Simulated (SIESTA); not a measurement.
# FePbO3 (Pm-3m) in SIESTA: equation of state, part 2 of 2

SIESTA 5.4.2. The steps go on from the part before.

### Step 3. Single point, PBEsol, collinear spin, ferromagnetic start, 11.81 Å³/atom

Contents of FePbO3.fdf:

```
SystemName                      FePbO3
SystemLabel                     FePbO3
NumberOfSpecies                 3
NumberOfAtoms                   5
%block ChemicalSpeciesLabel
  1  82 Pb
  2  26 Fe
  3   8 O
%endblock ChemicalSpeciesLabel

LatticeConstant                 1.0 Ang
%block LatticeVectors
     3.8941922707     0.0000000000     0.0000000000
     0.0000000000     3.8941922707     0.0000000000
     0.0000000000     0.0000000000     3.8941922707
%endblock LatticeVectors
AtomicCoordinatesFormat         Fractional
%block AtomicCoordinatesAndAtomicSpecies
     0.0000000000     0.0000000000     0.0000000000  1  Pb
     0.5000000000     0.5000000000     0.5000000000  2  Fe
     0.0000000000     0.5000000000     0.5000000000  3  O
     0.5000000000     0.0000000000     0.5000000000  3  O
     0.5000000000     0.5000000000     0.0000000000  3  O
%endblock AtomicCoordinatesAndAtomicSpecies

%block kgrid.MonkhorstPack
    7   0   0  0.0
    0   7   0  0.0
    0   0   7  0.0
%endblock kgrid.MonkhorstPack
XC.Functional                   GGA
XC.Authors                      PBEsol
PAO.BasisSize                   DZP
PAO.EnergyShift                 0.003 Ry
Mesh.Cutoff                     800 Ry
Spin                            polarized
%block DM.InitSpin
    1   0.000
    2   3.000
    3   0.000
    4   0.000
    5   0.000
%endblock DM.InitSpin
OccupationFunction              FD
ElectronicTemperature           0.05 eV
MaxSCFIterations                200
SCF.MustConverge                false
SCF.Mixer.Method                Pulay
SCF.Mixer.Weight                0.1
SCF.Mixer.History               10
SCF.DM.Tolerance                5.0e-05
SCF.H.Tolerance                 1.0e-03 eV
WriteForces                     true
Charge.Mulliken                 end
%block PAO.Basis
  Pb 4
  n=6 0 2
    6.155 0.000
  n=6 1 2
    8.826 0.000
  n=5 2 2
    4.164 0.000
  n=6 2 1
    8.826
  Fe 5
  n=3 0 2
    2.625 0.000
  n=4 0 2
    7.520 0.000
  n=3 1 2
    2.943 0.000
  n=4 1 1
    7.520
  n=3 2 2
    4.859 0.000
%endblock PAO.Basis
```

Potentials or basis: PseudoDojo 0.4 standard (PBEsol files), DZP (energy shift 0.003 Ry; two zetas on semicore shells).

Launch:

```console
> siesta < FePbO3.fdf > FePbO3.out 2>&1
```

FePbO3.out:

```text
Version         : 5.4.2

                           ***********************
                           *  WELCOME TO SIESTA  *
                           ***********************

 NOTE: Siesta V5 introduces some new defaults for basis-set generation
 NOTE: which might lead to slightly different numerical results.
 NOTE: Please see the manual for full details and compatibility measures.

reinit: Reading from standard input
reinit: Dumping input in INPUT_TMP.20325
************************** Dump of input data file ****************************
SystemName                      FePbO3
SystemLabel                     FePbO3
NumberOfSpecies                 3
NumberOfAtoms                   5
%block ChemicalSpeciesLabel
  1  82 Pb
  2  26 Fe
  3   8 O
%endblock ChemicalSpeciesLabel
LatticeConstant                 1.0 Ang
%block LatticeVectors
     3.8941922707     0.0000000000     0.0000000000
     0.0000000000     3.8941922707     0.0000000000
     0.0000000000     0.0000000000     3.8941922707
%endblock LatticeVectors
AtomicCoordinatesFormat         Fractional
%block AtomicCoordinatesAndAtomicSpecies
     0.0000000000     0.0000000000     0.0000000000  1  Pb
     0.5000000000     0.5000000000     0.5000000000  2  Fe
     0.0000000000     0.5000000000     0.5000000000  3  O
     0.5000000000     0.0000000000     0.5000000000  3  O
     0.5000000000     0.5000000000     0.0000000000  3  O
%endblock AtomicCoordinatesAndAtomicSpecies
%block kgrid.MonkhorstPack
    7   0   0  0.0
    0   7   0  0.0
    0   0   7  0.0
%endblock kgrid.MonkhorstPack
XC.Functional                   GGA
[... 995 lines left out ...]

Species: Fe
Atom  Qatom  Qorb
               3s      3s      4s      4s      3py     3pz     3px     3py
               3pz     3px     4py     4pz     4px     3dxy    3dyz    3dz2
               3dxz    3dx2-y2 3dxy    3dyz    3dz2    3dxz    3dx2-y2
   2  9.051   0.967   0.023   0.000   0.052   0.973   0.973   0.973   0.026
              0.026   0.026   0.138   0.138   0.138   0.914   0.914   0.736

              0.914   0.736   0.090   0.090   0.057   0.090   0.057

Species: O
Atom  Qatom  Qorb
               2s      2s      2py     2pz     2px     2py     2pz     2px
               3Pdxy   3Pdyz   3Pdz2   3Pdxz   3Pdx2-y2
   3  3.433   0.965  -0.034   1.050   1.050   0.743  -0.156  -0.156  -0.049
              0.003   0.003   0.003   0.003   0.005
   4  3.433   0.965  -0.034   0.743   1.050   1.050  -0.049  -0.156  -0.156
              0.003   0.003   0.003   0.003   0.005
   5  3.433   0.965  -0.034   1.050   0.743   1.050  -0.156  -0.049  -0.156
              0.003   0.003   0.007   0.003   0.002

mulliken: Qtot =       25.900

mulliken: Spin DOWN

Species: Pb
Atom  Qatom  Qorb
               6s      6s      6py     6pz     6px     6py     6pz     6px
               5dxy    5dyz    5dz2    5dxz    5dx2-y2 5dxy    5dyz    5dz2
               5dxz    5dx2-y2 6dxy    6dyz    6dz2    6dxz    6dx2-y2
   1  6.538   0.964  -0.005   0.188   0.188   0.188   0.005   0.005   0.005
              0.972   0.972   0.964   0.972   0.964   0.029   0.029   0.035

              0.029   0.035  -0.000  -0.000   0.001  -0.000   0.001

Species: Fe
Atom  Qatom  Qorb
               3s      3s      4s      4s      3py     3pz     3px     3py
               3pz     3px     4py     4pz     4px     3dxy    3dyz    3dz2
               3dxz    3dx2-y2 3dxy    3dyz    3dz2    3dxz    3dx2-y2
   2  5.927   0.950   0.017   0.030   0.023   0.973   0.973   0.973   0.026
              0.026   0.026   0.126   0.126   0.126   0.343   0.343   0.383

              0.343   0.383  -0.048  -0.048  -0.059  -0.048  -0.059

Species: O
Atom  Qatom  Qorb
               2s      2s      2py     2pz     2px     2py     2pz     2px
               3Pdxy   3Pdyz   3Pdz2   3Pdxz   3Pdx2-y2
   3  3.212   0.960  -0.041   0.932   0.932   0.758  -0.153  -0.153  -0.039
              0.003   0.003   0.002   0.003   0.004
   4  3.212   0.960  -0.041   0.758   0.932   0.932  -0.039  -0.153  -0.153
              0.003   0.003   0.002   0.003   0.004
   5  3.212   0.960  -0.041   0.932   0.758   0.932  -0.153  -0.039  -0.153
              0.003   0.003   0.004   0.003   0.002

mulliken: Qtot =       22.100

Mulliken Atomic Populations:
Atom #   charge [q] valence [e]      Sz [e]  Species
     1     0.910608   13.089392    0.013122  Pb
     2     1.022148   14.977852    3.124678  Fe
     3    -0.644252    6.644252    0.220934  O
     4    -0.644252    6.644252    0.220934  O
     5    -0.644252    6.644252    0.220934  O
 Total     0.000000                3.800603

Job completed
```

What came out:

| Quantity | Value |
| --- | --- |
| Free energy | -6663.2627 eV |
| Pressure | -6.3 GPa |
| Band gap on the k mesh | none (metal or under the smearing width) |
| Net moment | 3.80 μB per cell |
| Site moments | Pb +0.01; Fe +3.12; O +0.22 μB |

Caveat: short orbitals over semicore shells can move pressures by several GPa; the basis of atomic orbitals isn't converged, which shifts pressures, moduli and gaps; a cell with one magnetic atom can't hold antiferromagnetic order, which such compounds often take; semilocal functionals often make such compounds metallic where correlation or magnetic order opens a gap, which also shifts bond lengths.

### Step 4. Single point, PBEsol, collinear spin, ferromagnetic start, 12.06 Å³/atom

FePbO3.fdf, as its differences from that of step 3:

```diff
@@ -12,5 +12,5 @@
 %block LatticeVectors
-     3.8941922707     0.0000000000     0.0000000000
-     0.0000000000     3.8941922707     0.0000000000
-     0.0000000000     0.0000000000     3.8941922707
+     3.9210496178     0.0000000000     0.0000000000
+     0.0000000000     3.9210496178     0.0000000000
+     0.0000000000     0.0000000000     3.9210496178
 %endblock LatticeVectors
```

Launch:

```console
> siesta < FePbO3.fdf > FePbO3.out 2>&1
```

Results (log left out):

| Item | Value |
| --- | --- |
| Free energy | -6663.2033 eV |
| Pressure | -9.2 GPa |
| Band gap on the k mesh | none (metal or under the smearing width) |
| Net moment | 3.82 μB per cell |
| Site moments | Pb +0.01; Fe +3.15; O +0.22 μB |

Caveat: short orbitals over semicore shells can move pressures by several GPa; the basis of atomic orbitals isn't converged, which shifts pressures, moduli and gaps; a cell with one magnetic atom can't hold antiferromagnetic order, which such compounds often take; semilocal functionals often make such compounds metallic where correlation or magnetic order opens a gap, which also shifts bond lengths.

### Step 5. Single point, PBEsol, collinear spin, ferromagnetic start, 12.55 Å³/atom

FePbO3.fdf, as its differences from that of step 4:

```diff
@@ -12,5 +12,5 @@
 %block LatticeVectors
-     3.9210496178     0.0000000000     0.0000000000
-     0.0000000000     3.9210496178     0.0000000000
-     0.0000000000     0.0000000000     3.9210496178
+     3.9736874374     0.0000000000     0.0000000000
+     0.0000000000     3.9736874374     0.0000000000
+     0.0000000000     0.0000000000     3.9736874374
 %endblock LatticeVectors
```

Launch:

```console
> siesta < FePbO3.fdf > FePbO3.out 2>&1
```

The run converged. Its results:

- Free energy: -6663.0224 eV
- Pressure: -14.0 GPa
- Band gap on the k mesh: none (metal or under the smearing width)
- Net moment: 3.86 μB per cell
- Site moments: Pb +0.01; Fe +3.21; O +0.21 μB

Caveat: short orbitals over semicore shells can move pressures by several GPa; the basis of atomic orbitals isn't converged, which shifts pressures, moduli and gaps; a cell with one magnetic atom can't hold antiferromagnetic order, which such compounds often take; semilocal functionals often make such compounds metallic where correlation or magnetic order opens a gap, which also shifts bond lengths.

### Step 6. Single point, PBEsol, collinear spin, ferromagnetic start, 12.80 Å³/atom

FePbO3.fdf, as its differences from that of step 5:

```diff
@@ -12,5 +12,5 @@
 %block LatticeVectors
-     3.9736874374     0.0000000000     0.0000000000
-     0.0000000000     3.9736874374     0.0000000000
-     0.0000000000     0.0000000000     3.9736874374
+     3.9994913256     0.0000000000     0.0000000000
+     0.0000000000     3.9994913256     0.0000000000
+     0.0000000000     0.0000000000     3.9994913256
 %endblock LatticeVectors
```

Potentials or basis: PseudoDojo 0.4 standard (PBEsol files), DZP (energy shift 0.003 Ry; two zetas on semicore shells).

Launch:

```console
> siesta < FePbO3.fdf > FePbO3.out 2>&1
```

Results (log left out):

```
Free energy            : -6662.9067 eV
Pressure               : -16.0 GPa
Band gap on the k mesh : none (metal or under the smearing width)
Net moment             : 3.88 μB per cell
Site moments           : Pb +0.00; Fe +3.24; O +0.21 μB
```

Caveat: short orbitals over semicore shells can move pressures by several GPa; the basis of atomic orbitals isn't converged, which shifts pressures, moduli and gaps; a cell with one magnetic atom can't hold antiferromagnetic order, which such compounds often take; semilocal functionals often make such compounds metallic where correlation or magnetic order opens a gap, which also shifts bond lengths.

### Step 7. Equation of state, PBEsol, collinear spin, ferromagnetic start

Potentials or basis: PseudoDojo 0.4 standard (PBEsol files), DZP (energy shift 0.003 Ry; two zetas on semicore shells).

This step only gathers the single runs of the series.

What came out:

```
Equilibrium volume : 11.37 Å³/atom (rough: see the caveat)
Bulk modulus       : 181 GPa (rough)
```

Energy against volume, from the lowest point:
```csv
volume (Å³/atom),energy (meV/atom)
11.565,0.00
11.811,7.25
12.057,19.13
12.303,35.37
12.549,55.30
12.795,78.44
```

Caveat: the minimum lies near or beyond the end of the volumes run; short orbitals over semicore shells can move pressures by several GPa; the basis of atomic orbitals isn't converged, which shifts pressures, moduli and gaps. Spin-orbit coupling is left out, which matters for the levels of Pb.
